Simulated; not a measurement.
Molecular dynamics of Li₇Nb₄O₄F₂₀, charge -1

input.yaml

```yaml
accuracy: low
crystal:
  lattice:
    - [2.463351, 4.3568, 4.651158]
    - [2.463351, -4.3568, 4.651158]
    - [10.08174, 0.0, 0.0]
  atoms:
    - { symbol: Li, position: [0.4127335, 0.0907545, 0.1256983] }
    - { symbol: Li, position: [0.0907545, 0.4127335, 0.1256982] }
    - { symbol: Nb, position: [0.0092445, 0.0092445, 0.0077668] }
    - { symbol: O, position: [0.1232575, 0.1232575, 0.0941598] }
    - { symbol: F, position: [0.372639, 0.372639, 0.1524825] }
    - { symbol: F, position: [0.2830985, 0.9609505, 0.3567642] }
    - { symbol: F, position: [0.0351815, 0.7121445, 0.1403263] }
    - { symbol: F, position: [0.7121445, 0.0351815, 0.1403263] }
    - { symbol: F, position: [0.9609505, 0.2830985, 0.3567643] }
    - { symbol: Li, position: [0.4127335, 0.0907545, 0.6256982] }
    - { symbol: Li, position: [0.0907545, 0.4127335, 0.6256982] }
    - { symbol: Nb, position: [0.0092445, 0.0092445, 0.5077668] }
    - { symbol: O, position: [0.1232575, 0.1232575, 0.5941598] }
    - { symbol: F, position: [0.372639, 0.372639, 0.6524825] }
    - { symbol: F, position: [0.2830985, 0.9609505, 0.8567642] }
    - { symbol: F, position: [0.0351815, 0.7121445, 0.6403263] }
    - { symbol: F, position: [0.7121445, 0.0351815, 0.6403263] }
    - { symbol: F, position: [0.9609505, 0.2830985, 0.8567642] }
    - { symbol: Li, position: [0.9127335, 0.5907545, 0.3756982] }
    - { symbol: Nb, position: [0.5092445, 0.5092445, 0.2577668] }
    - { symbol: O, position: [0.6232575, 0.6232575, 0.3441598] }
    - { symbol: F, position: [0.872639, 0.872639, 0.4024825] }
    - { symbol: F, position: [0.7830985, 0.4609505, 0.6067643] }
    - { symbol: F, position: [0.5351815, 0.2121445, 0.3903263] }
    - { symbol: F, position: [0.2121445, 0.5351815, 0.3903263] }
    - { symbol: F, position: [0.4609505, 0.7830985, 0.6067642] }
    - { symbol: Li, position: [0.9127335, 0.5907545, 0.8756982] }
    - { symbol: Li, position: [0.5907545, 0.9127335, 0.8756982] }
    - { symbol: Nb, position: [0.5092445, 0.5092445, 0.7577668] }
    - { symbol: O, position: [0.6232575, 0.6232575, 0.8441598] }
    - { symbol: F, position: [0.872639, 0.872639, 0.9024825] }
    - { symbol: F, position: [0.7830985, 0.4609505, 0.1067642] }
    - { symbol: F, position: [0.5351815, 0.2121445, 0.8903262] }
    - { symbol: F, position: [0.2121445, 0.5351815, 0.8903262] }
    - { symbol: F, position: [0.4609505, 0.7830985, 0.1067643] }
total_charge: -1
basis:
  ecutwfc: 420.0
kpoints:
  mp_grid: { grid: [2, 2, 1] }
hamiltonian:
  xc: pbe
scf:
  occupations: { method: fermi_dirac, width: 0.05 }
  lower_state_search: "off"
md:
  timestep: 1
  n_steps: 220
  ensemble: nvt_langevin
  temperature: 500.0
  initial_velocities: maxwell_boltzmann
  seed: 670003
  friction: 0.02
```

Launched with:

```bash
$ dft run input.yaml --threads 2 --pin off --max-ram 5120MiB --backend cpu --events-out ev --progress --plain --runs-dir out
```

It starts from an unrelaxed structure (largest force component 2.41 eV/Å).

Output, in part (step lines):

```
md step     0: t =     0.00 fs  T =   485.7 K  F+E_penalty+E_count = -38112.50964338 eV  E_kin = 2.197420 eV  (13 SCF iters)
md step     1: t =     1.00 fs  T =   476.2 K  F+E_penalty+E_count = -38112.50628299 eV  E_kin = 2.154557 eV  (9 SCF iters)
md step     2: t =     2.00 fs  T =   471.5 K  F+E_penalty+E_count = -38112.50178539 eV  E_kin = 2.132909 eV  (9 SCF iters)
md step     3: t =     3.00 fs  T =   474.0 K  F+E_penalty+E_count = -38112.50010377 eV  E_kin = 2.144497 eV  (9 SCF iters)
md step     4: t =     4.00 fs  T =   490.3 K  F+E_penalty+E_count = -38112.49669455 eV  E_kin = 2.218158 eV  (9 SCF iters)
md step     5: t =     5.00 fs  T =   483.1 K  F+E_penalty+E_count = -38112.48795013 eV  E_kin = 2.185796 eV  (7 SCF iters)
md step     6: t =     6.00 fs  T =   453.9 K  F+E_penalty+E_count = -38112.47416816 eV  E_kin = 2.053354 eV  (7 SCF iters)
md step     7: t =     7.00 fs  T =   468.3 K  F+E_penalty+E_count = -38112.44863940 eV  E_kin = 2.118730 eV  (7 SCF iters)
[... lines left out ...]
```

The steps, from the saved trajectory:

```
time (fs)  T (K)  potential energy less start (eV)
        0    486                             0.000
        7    468                             0.061
       14    306                             0.410
       21    340                             0.759
       28    366                             0.767
       35    385                             0.638
       42    429                             0.861
       49    424                             1.261
       56    393                             1.548
       63    368                             1.638
       70    408                             1.373
       77    504                             1.153
       84    595                             0.924
       91    600                             0.882
       98    468                             1.061
      105    428                             1.336
      112    450                             1.499
      119    421                             1.599
      126    482                             1.361
      133    477                             1.322
      140    454                             1.271
      147    481                             1.046
      154    512                             0.901
      161    477                             0.984
      168    412                             1.211
      175    421                             1.213
      182    408                             1.059
      189    420                             0.921
      196    426                             0.966
      203    533                             0.849
      210    530                             0.880
      217    467                             1.078
```

The run went to its last step. A run of 0.22 ps of so small a system gives no equilibrium averages. Limits of this set-up: coarse k mesh, no spin, though dangling bonds at a vacancy may carry it, a small cell, in which the defect meets its images, a typed lattice constant that wasn't relaxed here, low accuracy level, charged cell in a uniform background, uncorrected.

Mean squared displacements from the first frame to the last, about the centre of mass: Li 0.08 Å², Nb 0.01 Å², O 0.05 Å², F 0.03 Å².

Last frame:

```xyz
35
Lattice="2.4634 4.3568 4.6512 2.4634 -4.3568 4.6512 10.0817 0.0000 0.0000" Properties=species:S:1:pos:R:3
Li 2.443 1.210 2.540
Li 2.769 -1.518 2.273
Nb 0.010 -0.096 -0.041
O 1.473 -0.172 1.018
F 3.322 -0.158 3.231
F 6.500 -3.221 5.720
F 3.248 -2.910 3.425
F 3.020 2.800 3.448
F 6.736 2.752 5.582
Li 7.572 1.355 2.148
Li 7.291 -1.274 2.082
Nb 5.199 -0.090 0.053
O 6.543 0.076 1.206
F 8.395 -0.057 3.362
F 11.597 -3.023 5.634
F 8.547 -3.081 3.435
F 8.253 2.819 3.494
F 11.679 2.835 5.723
Li 7.526 0.952 6.730
Nb 5.004 -0.174 4.718
O 6.465 -0.336 5.674
F 8.567 0.127 8.027
F 9.204 1.339 5.568
F 5.544 1.180 3.435
F 5.523 -1.505 3.375
F 9.242 -1.630 5.675
Li 12.425 1.159 6.768
Li 12.612 -1.541 7.016
Nb 10.100 -0.252 4.804
O 11.432 -0.348 5.893
F 13.333 -0.071 8.106
F 4.045 1.168 5.869
F 10.739 1.145 3.542
F 10.749 -1.470 3.407
F 3.975 -1.594 5.618
```

Time of the run: 18 min on 2 threads of AMD EPYC 7B13 (Zen 3) (shared host), peak memory 1.3 GiB.
